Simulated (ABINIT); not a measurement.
Crystal: HfTeSe.

```xyz
3
Lattice="3.8840 0.0000 0.0000 -1.9420 3.3637 0.0000 0.0000 0.0000 6.7696" Properties=species:S:1:pos:R:3 pbc="T T T"
Hf    0.0000    0.0000    6.6461
Te    1.9420    1.1212    1.6972
Se    0.0000    2.2424    5.1958
```

The cell comes from a database or a generator and needn't be the stable form of this composition.

| Quantity | Value |
| --- | --- |
| Program | ABINIT 10.8.3 (patched build) |
| Task | relaxation of cell and atoms |
| Functional | PBEsol |
| Potentials or basis | PseudoDojo NC SR PBEsol v0.4.1 standard |
| Cutoff | 1170 eV |
| k mesh | 4 × 4 × 2 |
| Occupations | fermi-dirac, width 0.05 eV |
| Spin | no spin polarisation |

At the start: pressure -1.6 GPa; volume 29.48 Å³/atom.

Problem. How do energy, volume and symmetry change on relaxing?

Solution. Over 14 steps the energy falls by 23.7 meV/atom and the volume is 26.72 Å³/atom (-9.4 %); space group P3m1 (No. 156, to 0.05 Å).

Step by step:
```csv
step,energy change (eV),largest force (eV/Å),pressure (GPa),volume (Å³)
1,0.0000,0.1506,-1.63,88.44
2,-0.0062,0.1858,-1.38,88.00
3,-0.0364,0.5653,1.14,83.89
4,-0.0424,0.4884,0.84,84.00
5,-0.0590,0.1706,-0.07,83.18
6,-0.0607,0.0783,-0.31,83.76
7,-0.0611,0.0736,-0.22,83.62
8,-0.0622,0.0931,0.04,83.04
9,-0.0625,0.1092,0.06,82.90
10,-0.0642,0.1972,0.06,82.28
11,-0.0665,0.2668,0.07,81.33
12,-0.0690,0.2450,0.07,80.21
13,-0.0705,0.1235,-0.01,79.99
14,-0.0711,0.0057,-0.04,80.16
```

Final structure:
```
Hf Te Se
1.0
     3.75317    0.00000    0.00000
    -1.87659    3.25034    0.00000
     0.00000    0.00000    6.57129
Hf Te Se
1 1 1
Direct
  0.00000 0.00000 0.98032
  0.66667 0.33333 0.26951
  0.33333 0.66667 0.75017
```

Caveat: the k mesh is coarse (spacing up to 0.47 Å⁻¹), so the values aren't converged; this functional lacks dispersion, which binds the layers, so the pressure and a relaxed spacing across them are unreliable.

Run time: the PBEsol cell relaxation behind this (3 atoms in its input) needed 17 min of wall time on one thread of Arm Neoverse V2. Command: `abinit run.abi > log 2>&1`. The host was shared with other jobs.
